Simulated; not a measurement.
# Si3H6O: one molecule under many settings

Aim: run Si3H6O under a spread of inputs, and see what each costs and gives.

The runs use an electronic-structure code, Gaussian basis; the settings change from run to run.

## (1) The relaxed structure

An earlier PBE0-D4 in a triple-zeta def2 set relaxation fixed the geometry.

SMILES `O1[SiH2][SiH2][SiH2]1`, 10 atoms, charge 0, spin multiplicity 1.

Atoms are counted from 1 here; the program's logs count them from 0.

Bond lengths: O1–Si2 1.674 Å, O1–Si4 1.674 Å, Si2–Si3 2.356 Å, Si2–H5 1.487 Å, Si2–H6 1.487 Å, Si3–Si4 2.356 Å, Si3–H7 1.486 Å, Si3–H8 1.486 Å, Si4–H9 1.487 Å, Si4–H10 1.487 Å. Angles: Si2–O1–Si4 109.0°, O1–Si2–Si3 90.2°, O1–Si2–H5 110.7°, O1–Si2–H6 110.7°, Si3–Si2–H5 117.7°, Si3–Si2–H6 117.6°, H5–Si2–H6 108.6°, Si2–Si3–Si4 70.7°, Si2–Si3–H7 117.8°, Si2–Si3–H8 117.8°, Si4–Si3–H7 117.8°, Si4–Si3–H8 117.8°, H7–Si3–H8 110.3°, O1–Si4–Si3 90.2°, O1–Si4–H9 110.7°, O1–Si4–H10 110.7°, Si3–Si4–H9 117.6°, Si3–Si4–H10 117.7° and more.

## (2) HSE06/def2-SVPD

Options: charge -1, multiplicity 2, atoms shaken by 0.03 Å.

Contents of in.yaml:

```yaml
crystal:
  periodic: [false, false, false]
  atoms:
    - {symbol: O, position_ang: [-0.207810, 1.515281, -0.100653]}
    - {symbol: Si, position_ang: [-0.950920, 0.358268, -1.022869]}
    - {symbol: Si, position_ang: [0.189794, -1.408244, 0.010235]}
    - {symbol: Si, position_ang: [0.828401, 0.690792, 0.992594]}
    - {symbol: H, position_ang: [-0.629985, 0.578246, -2.410185]}
    - {symbol: H, position_ang: [-2.443717, 0.414342, -0.805836]}
    - {symbol: H, position_ang: [1.182525, -2.131086, -0.712255]}
    - {symbol: H, position_ang: [-0.530704, -2.274740, 0.937470]}
    - {symbol: H, position_ang: [0.445925, 1.013160, 2.362951]}
    - {symbol: H, position_ang: [2.274287, 1.205273, 0.678709]}
basis:
  gaussian: {orbitals: def2-SVPD}
total_charge: -1
magnetization: {spin_polarized: true, initial_magnetization: 1}
hamiltonian: {xc: {name: HSE06}}
output: {forces: true}
```

On the command line:

```console
> dft run in.yaml --threads 2 --pin off --events-out ev --progress --plain --max-ram 4352MiB
```

What it wrote:

```text
Functional definition: HSE06
  name "HSE06"
  cite "Heyd, Scuseria & Ernzerhof, J. Chem. Phys. 118, 8207 (2003) doi:10.1063/1.1564060"
  cite "Krukau, Vydrov, Izmaylov & Scuseria, J. Chem. Phys. 125, 224106 (2006) doi:10.1063/1.2404663"
  cite "Heyd & Scuseria, J. Chem. Phys. 120, 7274 (2004) doi:10.1063/1.1668634"
  cite "Ernzerhof & Perdew, J. Chem. Phys. 109, 3313 (1998) doi:10.1063/1.476928"
  cite "Perdew, Burke & Ernzerhof, Phys. Rev. Lett. 77, 3865 (1996) doi:10.1103/PhysRevLett.77.3865"
  parent pbe
  parameter a = 0.25
  parameter omega = 0.11/bohr
  # The whole range is PBE's own exchange, as in plane waves. The composition of these papers is wPBEh.
  exchange = pbe_x - a*pbe_x_sr(omega) + a*exact_x_sr(omega)
  correlation = pbe_c
1385 factors; integrals over basis functions are off by at most 9.3e-4 eV
184 factors; integrals over basis functions are off by at most 4.4e-7 eV
mean field evaluation 1: about -25755.2333 eV, gradient 1.7e1 eV
mean field evaluation 2: about -25753.7750 eV, gradient 2.7e1 eV
mean field evaluation 4: about -25756.4971 eV, gradient 1.5e0 eV
mean field evaluation 8: about -25756.5248 eV, gradient 3.2e-2 eV
mean field evaluation 16: about -25756.5248 eV, gradient 3.5e-4 eV
mean field evaluation 32: about -25756.1516 eV, gradient 3.0e0 eV
mean field -25756.52480710 eV, -946.5348282613 hartree, gradient 8.0e-6 eV, S^2 0.755074; 7 other end points of the search recorded, 0 dependent functions left out
the calculation of the forces begins
reference -25756.52487175 eV, -946.5348306371 hartree; 29, 28 occupied and 114, 115 virtual orbitals, 1385 factors
Total energy: -25756.52487175 eV, -946.5348306371 hartree
Atom 0 at    -0.207810     1.515281    -0.100653 Å, force     0.449917     1.156874     0.816353 eV/Å
Atom 1 at    -0.950920     0.358268    -1.022869 Å, force    -1.383849    -1.838411    -0.251834 eV/Å
Atom 2 at     0.189794    -1.408244     0.010235 Å, force    -0.915560     1.731011     0.331587 eV/Å
Atom 3 at     0.828401     0.690792     0.992594 Å, force     2.078410    -0.588455    -0.270189 eV/Å
Atom 4 at    -0.629985     0.578246    -2.410185 Å, force     0.160731     0.274818    -1.187412 eV/Å
Atom 5 at    -2.443717     0.414342    -0.805836 Å, force     0.069320     0.089681    -0.065966 eV/Å
Atom 6 at     1.182525    -2.131086    -0.712255 Å, force     1.048776    -0.685636    -0.711995 eV/Å
Atom 7 at    -0.530704    -2.274740     0.937470 Å, force    -0.391075    -0.457455     0.396546 eV/Å
Atom 8 at     0.445925     1.013160     2.362951 Å, force    -0.304761     0.388797     0.718916 eV/Å
Atom 9 at     2.274287     1.205273     0.678709 Å, force    -0.811910    -0.071224     0.223994 eV/Å
Dipole moment:    -0.006191    -0.122926    -0.000163 e Å
```

Wall time 19 s (2 threads of Arm Neoverse V1, shared host); peak memory 0.6 GiB.

Largest force 2.315 eV/Å, ⟨S²⟩ 0.755.

## (3) PBEsol/6-31G*

Options: atoms shaken by 0.03 Å, the search for lower states set to full.

Contents of in.yaml:

```yaml
crystal:
  periodic: [false, false, false]
  atoms:
    - {symbol: O, position_ang: [-0.196625, 1.504825, -0.090616]}
    - {symbol: Si, position_ang: [-0.968099, 0.307696, -0.972771]}
    - {symbol: Si, position_ang: [0.153771, -1.375225, 0.036641]}
    - {symbol: Si, position_ang: [0.891126, 0.688100, 0.911513]}
    - {symbol: H, position_ang: [-0.730238, 0.582064, -2.475767]}
    - {symbol: H, position_ang: [-2.476029, 0.382718, -0.800215]}
    - {symbol: H, position_ang: [1.208205, -2.161231, -0.734215]}
    - {symbol: H, position_ang: [-0.544413, -2.301894, 0.994874]}
    - {symbol: H, position_ang: [0.482124, 1.040198, 2.404235]}
    - {symbol: H, position_ang: [2.269990, 1.201497, 0.716553]}
basis:
  gaussian: {orbitals: "6-31G*"}
hamiltonian: {xc: {name: PBEsol}}
scf: {lower_state_search: full}
output: {forces: true}
```

Launched as before.

What it wrote:

```text
Functional definition: PBEsol
  name "PBEsol"
  cite "Perdew et al., Phys. Rev. Lett. 100, 136406 (2008) doi:10.1103/PhysRevLett.100.136406"
  cite "Perdew, Burke & Ernzerhof, Phys. Rev. Lett. 77, 3865 (1996) doi:10.1103/PhysRevLett.77.3865"
  parent pbesol
  exchange = pbesol_x
  correlation = pbesol_c
1017 factors; their error is unknown
mean field evaluation 1: about -25706.1283 eV, gradient 5.3e1 eV
mean field evaluation 2: about -25651.1797 eV, gradient 1.6e2 eV
mean field evaluation 4: about -25711.3522 eV, gradient 7.4e0 eV
mean field evaluation 8: about -25711.5506 eV, gradient 2.9e-1 eV
mean field evaluation 16: about -25711.4444 eV, gradient 4.0e-4 eV
mean field -25711.44436727 eV, -944.8781526541 hartree, gradient 4.9e-5 eV, S^2 0.000000; 0 other end points of the search recorded, 0 dependent functions left out
the calculation of the forces begins
reference -25711.44441019 eV, -944.8781542316 hartree; 28, 28 occupied and 56, 56 virtual orbitals, 1017 factors
Total energy: -25711.44441019 eV, -944.8781542316 hartree
Atom 0 at    -0.196625     1.504825    -0.090616 Å, force     0.078933     0.484847     0.007732 eV/Å
Atom 1 at    -0.968099     0.307696    -0.972771 Å, force    -1.147387     0.797312    -1.643370 eV/Å
Atom 2 at     0.153771    -1.375225     0.036641 Å, force     1.033398    -1.013132     0.422264 eV/Å
Atom 3 at     0.891126     0.688100     0.911513 Å, force    -0.590944     0.336904     1.615144 eV/Å
Atom 4 at    -0.730238     0.582064    -2.475767 Å, force    -0.017390    -0.297289     0.550809 eV/Å
Atom 5 at    -2.476029     0.382718    -0.800215 Å, force     0.215849    -0.096378     0.093552 eV/Å
Atom 6 at     1.208205    -2.161231    -0.734215 Å, force    -0.292657     0.172666     0.079523 eV/Å
Atom 7 at    -0.544413    -2.301894     0.994874 Å, force    -0.056846     0.059060    -0.043197 eV/Å
Atom 8 at     0.482124     1.040198     2.404235 Å, force     0.390788    -0.415476    -0.968160 eV/Å
Atom 9 at     2.269990     1.201497     0.716553 Å, force     0.386256    -0.028515    -0.114297 eV/Å
Dipole moment:     0.071873    -0.335451     0.003229 e Å
```

Run time: 1.8 s. Hardware: 2 threads of Arm Neoverse V1, shared host.

Largest force 2.157 eV/Å, dipole 1.65 D.

## (4) B2PLYP/6-31G

Set apart from the defaults: finite nuclei.

Contents of in.yaml:

```yaml
crystal:
  periodic: [false, false, false]
  atoms:
    - {symbol: O, position_ang: [-0.205722, 1.495506, -0.086790]}
    - {symbol: Si, position_ang: [-0.989759, 0.345909, -1.016803]}
    - {symbol: Si, position_ang: [0.202389, -1.365194, 0.079185]}
    - {symbol: Si, position_ang: [0.852466, 0.723112, 0.954776]}
    - {symbol: H, position_ang: [-0.713933, 0.562743, -2.461819]}
    - {symbol: H, position_ang: [-2.459622, 0.409806, -0.800947]}
    - {symbol: H, position_ang: [1.204187, -2.127248, -0.711045]}
    - {symbol: H, position_ang: [-0.559837, -2.281767, 0.966711]}
    - {symbol: H, position_ang: [0.503471, 1.016565, 2.370142]}
    - {symbol: H, position_ang: [2.249559, 1.169469, 0.709688]}
basis:
  gaussian: {orbitals: 6-31G, nuclear_model: gaussian}
hamiltonian: {xc: {name: B2PLYP}}
```

Launched as before.

What it wrote:

```text
Functional definition: B2PLYP
  name "B2PLYP"
  cite "Grimme, J. Chem. Phys. 124, 034108 (2006) doi:10.1063/1.2148954"
  cite "Becke, Phys. Rev. A 38, 3098 (1988) doi:10.1103/PhysRevA.38.3098"
  cite "Lee, Yang & Parr, Phys. Rev. B 37, 785 (1988) doi:10.1103/PhysRevB.37.785"
  parameter a = 0.53
  parameter c = 0.27
  exchange = (1 - a)*b88_x + a*exact_x
  correlation = (1 - c)*lyp_c + c*(mp2_os + mp2_ss)
687 factors; integrals over basis functions are off by at most 1.7e-4 eV
mean field evaluation 1: about -25752.4441 eV, gradient 4.4e1 eV
mean field evaluation 2: about -25752.7489 eV, gradient 4.4e1 eV
mean field evaluation 4: about -25756.2819 eV, gradient 2.2e0 eV
mean field evaluation 8: about -25756.3076 eV, gradient 6.7e-2 eV
mean field evaluation 16: about -25756.3077 eV, gradient 9.9e-6 eV
mean field -25756.30766158 eV, -946.5268483106 hartree, gradient 9.9e-6 eV, S^2 0.000000; 0 other end points of the search recorded, 0 dependent functions left out
16 core orbitals not correlated: weight in the atoms' cores, before any rotation towards them, 1.000 or more for the frozen orbitals, at most 0.000 for the correlated occupied ones
reference -25756.30783741 eV, -946.5268547724 hartree; 12, 12 occupied and 32, 32 virtual orbitals, 687 factors
second order -9.73100558 eV of doubles, -0.00000000 eV of singles
Total energy: -25758.93520892 eV, -946.6234088944 hartree
```

It took 1.9 s on 2 threads of Arm Neoverse V1, shared host.

## (5) r2SCAN50/def2-SVPD

Options: charge +1, multiplicity 2, restricted open-shell orbitals.

in.yaml, as its differences from that of step 4:

```diff
@@ -14,3 +14,5 @@
 basis:
-  gaussian: {orbitals: 6-31G, nuclear_model: gaussian}
-hamiltonian: {xc: {name: B2PLYP}}
+  gaussian: {orbitals: def2-SVPD}
+total_charge: 1
+magnetization: {spin_polarized: false, initial_magnetization: 1}
+hamiltonian: {xc: {name: r2SCAN50}}
```

Launched as before.

What it wrote:

```text
Functional definition: r2SCAN50
  name "r2SCAN50"
  cite "Bursch, Neugebauer, Ehlert & Grimme, J. Chem. Phys. 156, 134105 (2022) doi:10.1063/5.0086040"
  cite "Furness, Kaplan, Ning, Perdew & Sun, J. Phys. Chem. Lett. 11, 8208 (2020) doi:10.1021/acs.jpclett.0c02405"
  cite "Furness, Kaplan, Ning, Perdew & Sun, J. Phys. Chem. Lett. 11, 9248 (2020) doi:10.1021/acs.jpclett.0c03077"
  parent r2scan
  parameter a = 0.5
  parameter k0 = 0.174
  parameter k1 = 0.065
  parameter a1 = 4.9479
  exchange = (1 - a)*r2scan_x(k0 = k0, k1 = k1, a1 = a1) + a*exact_x
  correlation = r2scan_c
1363 factors; their error is unknown
mean field evaluation 1: about -25747.0249 eV, gradient 6.8e1 eV
mean field evaluation 2: about -25713.1718 eV, gradient 1.3e2 eV
mean field evaluation 4: about -25755.8529 eV, gradient 4.6e0 eV
mean field evaluation 8: about -25755.9128 eV, gradient 5.3e-2 eV
mean field evaluation 16: about -25747.4603 eV, gradient 6.8e1 eV
mean field -25756.34694768 eV, -946.5282920484 hartree, gradient 2.1e-5 eV, S^2 0.750000; 2 other end points of the search recorded, 0 dependent functions left out
reference -25756.34696096 eV, -946.5282925362 hartree; 28, 27 occupied and 115, 116 virtual orbitals, 1363 factors
Total energy: -25756.34696096 eV, -946.5282925362 hartree
```

Run time: 14 s. Hardware: 2 threads of Arm Neoverse V1, shared host.

(Part 1 of 2 ends here.)
